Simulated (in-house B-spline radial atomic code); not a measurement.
# Sb¹⁷⁺: excited configurations

How much energy does it take to promote electrons of Sb¹⁷⁺ to other shells? Each configuration is solved by itself and compared with the reference.

Method: Dirac-Hartree-Fock, average of configuration, Fermi nucleus, basis-set limit. Code: in-house B-spline radial atomic code version 1.

### 1 What is computed

| Property | Result |
| --- | --- |
| element | antimony (Z = 51) |
| charge | +17 |
| electrons | 34 |
| configuration | [Ar] 3d10 4s2 4p4 |
| Hamiltonian | Dirac-Coulomb |
| nucleus | Fermi, rms radius 4.680 fm |

Outer shells as boxes (Hund's rule):

[Ar] 3d10 4s2 4p4
```
[Ar] core
3d [↑↓][↑↓][↑↓][↑↓][↑↓]
4s [↑↓]
4p [↑↓][↑ ][↑ ]
```

The boxes draw the filling by Hund's rule, which heavy ions in jj coupling don't follow; these runs average over all states of the configuration.

Settings of the run:

```ini
Z = 51
electrons = 34.0
configuration = [Ar] 3d10 4s2 4p4
hamiltonian = dirac
method = hf
spin_polarised = False
nucleus = fermi
rms_radius = 4.6802
mass_number = 121
atomic_mass = 120.903811353
speed_of_light = 137.035999084
```

This reference run was done before. Its total energy is -6368.580413 hartree, and its levels are (the highest eight at most):

```
orbital  occupation  energy (eV)  <r> (bohr)
  3s1/2           2     -1396.22      0.3259
  3p1/2           2     -1264.53      0.3170
  3p3/2           4     -1215.60      0.3276
  3d3/2           4      -987.28      0.2983
  3d5/2           6      -977.19      0.3017
  4s1/2           2      -540.58      0.7202
  4p1/2     1.33333      -491.22      0.7359
  4p3/2     2.66667      -479.45      0.7531
```

### 2 Configuration [Ar] 3d10 4s2 4p3 4f1

The settings differ from step 1 so:

```diff
@@ -2,3 +2,3 @@
 electrons = 34.0
-configuration = [Ar] 3d10 4s2 4p4
+configuration = [Ar] 3d10 4s2 4p3 4f1
 hamiltonian = dirac
```

Main fields of the result record, rounded:

```text
status: converged
iterations: 9
energy [hartree]: {"total": -6362.3834033, "kinetic": 6720.19123367, "nuclear": -14893.3998811, "coulomb": 1961.99986375, "exact_exchange": -151.174619594}
breit [hartree]: {"gaunt": 5.225112, "retardation": -0.5316092, "frequency_dependence": -0.04741153}
qed [hartree]: {"self_energy": 3.585903, "uehling": -0.4746091, "wichmann_kroll": 0.01015615}
recoil [hartree]: 0.01979367
total_with_corrections [hartree]: -6354.59606797
orbitals [hartree, bohr; first row names the columns]:
  - ["name", "occ", "eps", "<r>"]
  - ["1s1/2", 2.0, -1143.6765, 0.028414]
  - ["2s1/2", 2.0, -191.35857, 0.1219]
  - ["2p1/2", 2.0, -179.63659, 0.10324]
  - ["2p3/2", 4.0, -170.32702, 0.10866]
  - ["3s1/2", 2.0, -51.382537, 0.32573]
  - ["3p1/2", 2.0, -46.542289, 0.31689]
  - ["3p3/2", 4.0, -44.74162, 0.32743]
  - ["3d3/2", 4.0, -36.378285, 0.29809]
  - ["3d5/2", 6.0, -36.006359, 0.30147]
  - ["4s1/2", 2.0, -19.802356, 0.71992]
  - ["4p1/2", 1.0, -18.078234, 0.73525]
  - ["4p3/2", 2.0, -17.64692, 0.75248]
  - ["4f5/2", 0.42857, -11.567294, 0.80672]
  - ["4f7/2", 0.57143, -11.558924, 0.80798]
sum_r [bohr^k]: {"-1": 292.0308, "1": 11.02531, "2": 5.942772}
energy_minus_base [hartree]: 6.19700954
energy_minus_base_with_corrections [hartree]: 6.18464276
```

Run time: 0.86 s. Hardware: 1 thread, shared host.

energy_minus_base is the energy less that of the reference run.

### 3 Configuration [Ar] 3d10 4s1 4p4 8s1

The settings differ from step 2 so:

```diff
@@ -2,3 +2,3 @@
 electrons = 34.0
-configuration = [Ar] 3d10 4s2 4p3 4f1
+configuration = [Ar] 3d10 4s1 4p4 8s1
 hamiltonian = dirac
```

From the record:

```text
status: converged
iterations: 11
energy [hartree]: {"total": -6352.09000027, "kinetic": 6709.26282654, "nuclear": -14839.872062, "coulomb": 1928.67244291, "exact_exchange": -150.153207733}
breit [hartree]: {"gaunt": 5.230092, "retardation": -0.5329561, "frequency_dependence": -0.04779013}
qed [hartree]: {"self_energy": 3.577724, "uehling": -0.473539, "wichmann_kroll": 0.01013363}
recoil [hartree]: 0.01975373
total_with_corrections [hartree]: -6344.30658159
orbitals [hartree, bohr; first row names the columns]:
  - ["name", "occ", "eps", "<r>"]
  - ["1s1/2", 2.0, -1144.6443, 0.028415]
  - ["2s1/2", 2.0, -192.35211, 0.12193]
  - ["2p1/2", 2.0, -180.64341, 0.10325]
  - ["2p3/2", 4.0, -171.33594, 0.10866]
  - ["3s1/2", 2.0, -52.379849, 0.32604]
  - ["3p1/2", 2.0, -47.574978, 0.3166]
  - ["3p3/2", 4.0, -45.77184, 0.32707]
  - ["3d3/2", 4.0, -37.402004, 0.2977]
  - ["3d5/2", 6.0, -37.029614, 0.30105]
  - ["4s1/2", 1.0, -20.750467, 0.71481]
  - ["4p1/2", 1.3333, -18.80411, 0.72862]
  - ["4p3/2", 2.6667, -18.360181, 0.74564]
  - ["8s1/2", 1.0, -3.3816224, 4.0311]
sum_r [bohr^k]: {"-1": 290.9812, "1": 14.23829, "2": 23.2882}
energy_minus_base [hartree]: 16.4904126
energy_minus_base_with_corrections [hartree]: 16.4741291
```

Wall time 1.4 s (1 thread, shared host).

Radial density 4πr²n(r) and radial functions P(r) = rR(r):

```
r (bohr)      4πr²n    4s1/2    4p3/2    8s1/2
 0.00292      10.20   0.1593   0.0067   0.0340
 0.00457      19.80   0.2197   0.0155   0.0469
 0.00714      34.92   0.2855   0.0350   0.0609
  0.0112      53.50   0.3349   0.0763   0.0713
  0.0174      65.94   0.3201   0.1542   0.0680
  0.0272      63.24   0.1719   0.2863   0.0360
  0.0426      58.19  -0.1495   0.4531  -0.0329
  0.0665      75.75  -0.4982   0.5300  -0.1063
   0.104      79.94  -0.4483   0.2705  -0.0902
   0.162      56.95   0.2787  -0.3949   0.0708
   0.254      68.25   0.8379  -0.7912   0.1601
   0.397      37.76  -0.1147   0.0603  -0.1070
   0.620      12.81  -1.3822   1.2799  -0.1487
   0.969      4.809  -0.8975   0.9905   0.3644
    1.51     0.2240  -0.1411   0.1795  -0.2888
    2.37    0.08906   0.0092   0.0043   0.2982
    3.70     0.1188  -0.0130   0.0000  -0.3444
    5.78     0.1094  -0.0125   0.0000  -0.3305
    9.03  1.348e-05  -0.0001   0.0000  -0.0037
    14.1  7.945e-10   0.0000   0.0000   0.0000
```

On the record's full grid the radial density has clear maxima near r = 0.022, 0.083, 0.25, 3.0, 4.6 bohr.

X-ray form factor of the spherical density:

| sinθ/λ (1/Å) | f (electrons) |
| --- | --- |
| 0 | 34.000 |
| 0.1 | 32.816 |
| 0.2 | 31.579 |
| 0.3 | 29.942 |
| 0.4 | 27.955 |
| 0.6 | 23.724 |
| 0.8 | 19.955 |
| 1 | 16.832 |
| 1.4 | 12.028 |
| 1.8 | 8.684 |
| 2.5 | 5.841 |
| 4 | 3.692 |
| 6 | 1.912 |

### 4 Configuration [Ar] 3d9 4s2 4p4 5g1

The settings differ from step 3 so:

```diff
@@ -2,3 +2,3 @@
 electrons = 34.0
-configuration = [Ar] 3d10 4s1 4p4 8s1
+configuration = [Ar] 3d9 4s2 4p4 5g1
 hamiltonian = dirac
```

From the record:

```text
status: converged
iterations: 9
energy [hartree]: {"total": -6339.34833335, "kinetic": 6698.21050081, "nuclear": -14796.7512951, "coulomb": 1906.80114139, "exact_exchange": -147.608680465}
breit [hartree]: {"gaunt": 5.220846, "retardation": -0.5316114, "frequency_dependence": -0.04782724}
qed [hartree]: {"self_energy": 3.58914, "uehling": -0.4749065, "wichmann_kroll": 0.01016262}
recoil [hartree]: 0.01983882
total_with_corrections [hartree]: -6331.56269048
orbitals [hartree, bohr; first row names the columns]:
  - ["name", "occ", "eps", "<r>"]
  - ["1s1/2", 2.0, -1145.6524, 0.028416]
  - ["2s1/2", 2.0, -193.43321, 0.12185]
  - ["2p1/2", 2.0, -181.70881, 0.10319]
  - ["2p3/2", 4.0, -172.39844, 0.10859]
  - ["3s1/2", 2.0, -52.907891, 0.32359]
  - ["3p1/2", 2.0, -48.071207, 0.31438]
  - ["3p3/2", 4.0, -46.239879, 0.3247]
  - ["3d3/2", 3.6, -38.057239, 0.29429]
  - ["3d5/2", 5.4, -37.677275, 0.29756]
  - ["4s1/2", 2.0, -20.589968, 0.70681]
  - ["4p1/2", 1.3333, -18.757766, 0.72011]
  - ["4p3/2", 2.6667, -18.301178, 0.73684]
  - ["5g7/2", 0.44444, -6.5993779, 1.4671]
  - ["5g9/2", 0.55556, -6.598449, 1.4675]
sum_r [bohr^k]: {"-1": 290.1357, "1": 11.98835, "2": 7.899842}
energy_minus_base [hartree]: 29.2320795
energy_minus_base_with_corrections [hartree]: 29.2180202
```

Wall time 1.1 s (1 thread, shared host).

### 5 Configuration [Ne] 3s2 3p5 3d10 4s2 4p4 5s1

The settings differ from step 4 so:

```diff
@@ -2,3 +2,3 @@
 electrons = 34.0
-configuration = [Ar] 3d9 4s2 4p4 5g1
+configuration = [Ne] 3s2 3p5 3d10 4s2 4p4 5s1
 hamiltonian = dirac
```

From the record:

```text
status: converged
iterations: 9
energy [hartree]: {"total": -6334.13913004, "kinetic": 6691.44971002, "nuclear": -14792.6640912, "coulomb": 1914.14992111, "exact_exchange": -147.074669986}
breit [hartree]: {"gaunt": 5.186415, "retardation": -0.525968, "frequency_dependence": -0.04666694}
qed [hartree]: {"self_energy": 3.590271, "uehling": -0.4753077, "wichmann_kroll": 0.01017066}
recoil [hartree]: 0.01979059
total_with_corrections [hartree]: -6326.38042453
orbitals [hartree, bohr; first row names the columns]:
  - ["name", "occ", "eps", "<r>"]
  - ["1s1/2", 2.0, -1145.6529, 0.028412]
  - ["2s1/2", 2.0, -193.10488, 0.12183]
  - ["2p1/2", 2.0, -181.39454, 0.10329]
  - ["2p3/2", 4.0, -172.07555, 0.10871]
  - ["3s1/2", 2.0, -52.531511, 0.32408]
  - ["3p1/2", 1.6667, -47.89865, 0.31356]
  - ["3p3/2", 3.3333, -46.079004, 0.3238]
  - ["3d3/2", 4.0, -37.714018, 0.29513]
  - ["3d5/2", 6.0, -37.337815, 0.2984]
  - ["4s1/2", 2.0, -20.510022, 0.70787]
  - ["4p1/2", 1.3333, -18.658497, 0.72348]
  - ["4p3/2", 2.6667, -18.204259, 0.74051]
  - ["5s1/2", 1.0, -10.640525, 1.2909]
sum_r [bohr^k]: {"-1": 290.0556, "1": 11.80886, "2": 7.400733}
energy_minus_base [hartree]: 34.4412828
energy_minus_base_with_corrections [hartree]: 34.4002862
```

Run time: 0.86 s. Hardware: 1 thread, shared host.

### 6 Configuration [Ar] 3d10 4s2 4p3 8g1

The settings differ from step 5 so:

```diff
@@ -2,3 +2,3 @@
 electrons = 34.0
-configuration = [Ne] 3s2 3p5 3d10 4s2 4p4 5s1
+configuration = [Ar] 3d10 4s2 4p3 8g1
 hamiltonian = dirac
```

From the record:

```text
status: converged
iterations: 9
energy [hartree]: {"total": -6353.40532065, "kinetic": 6711.33658798, "nuclear": -14842.9603481, "coulomb": 1929.07012707, "exact_exchange": -150.851687562}
breit [hartree]: {"gaunt": 5.225821, "retardation": -0.5315158, "frequency_dependence": -0.04743713}
qed [hartree]: {"self_energy": 3.586438, "uehling": -0.4746657, "wichmann_kroll": 0.01015736}
recoil [hartree]: 0.01979225
total_with_corrections [hartree]: -6345.61673035
orbitals [hartree, bohr; first row names the columns]:
  - ["name", "occ", "eps", "<r>"]
  - ["1s1/2", 2.0, -1144.6745, 0.028414]
  - ["2s1/2", 2.0, -192.3798, 0.12191]
  - ["2p1/2", 2.0, -180.65342, 0.10325]
  - ["2p3/2", 4.0, -171.34514, 0.10866]
  - ["3s1/2", 2.0, -52.407772, 0.32551]
  - ["3p1/2", 2.0, -47.565579, 0.31664]
  - ["3p3/2", 4.0, -45.762529, 0.32713]
  - ["3d3/2", 4.0, -37.397651, 0.29769]
  - ["3d5/2", 6.0, -37.025287, 0.30105]
  - ["4s1/2", 2.0, -20.635614, 0.71419]
  - ["4p1/2", 1.0, -18.897966, 0.72826]
  - ["4p3/2", 2.0, -18.456067, 0.74504]
  - ["8g7/2", 0.44444, -2.5705136, 4.6843]
  - ["8g9/2", 0.55556, -2.5701962, 4.685]
sum_r [bohr^k]: {"-1": 291.0418, "1": 14.86312, "2": 29.98407}
energy_minus_base [hartree]: 15.1750922
energy_minus_base_with_corrections [hartree]: 15.1639804
```

Wall time 1.3 s (1 thread, shared host).

### 7 The excitation energies

| net move | configuration | energy above the reference (eV) | with Breit, QED, recoil (eV) | largest <r> (bohr) |
| --- | --- | --- | --- | --- |
| 4p → 4f | [Ar] 3d10 4s2 4p3 4f1 | 168.63 | 168.29 | 0.808 |
| 4p → 8g | [Ar] 3d10 4s2 4p3 8g1 | 412.94 | 412.63 | 4.69 |
| 4s → 8s | [Ar] 3d10 4s1 4p4 8s1 | 448.73 | 448.28 | 4.03 |
| 3d → 5g | [Ar] 3d9 4s2 4p4 5g1 | 795.45 | 795.06 | 1.47 |
| 3p → 5s | [Ne] 3s2 3p5 3d10 4s2 4p4 5s1 | 937.20 | 936.08 | 1.29 |

Quantum defects of the promoted electron, δ = n − ζ/√(−2ε) with ζ = 18 and ε its orbital energy in hartree:

| promotion | δ |
| --- | --- |
| 4p → 8g | 0.061 |
| 4s → 8s | 1.079 |
| 3d → 5g | 0.045 |
| 3p → 5s | 1.098 |

What this shows: The lowest of them is 4p → 4f at 168.63 eV and the highest 3p → 5s at 937.20 eV. 2 of them lie more than 2 % above the ionisation threshold that Koopmans' theorem gives (479.45 eV), where such states can decay by emitting an electron. Two partly filled shells share a symmetry and can mix in the average, which may lower the energy, for: 4s → 8s; 3p → 5s. These are averages over configurations, without correlation, not spectroscopic levels.
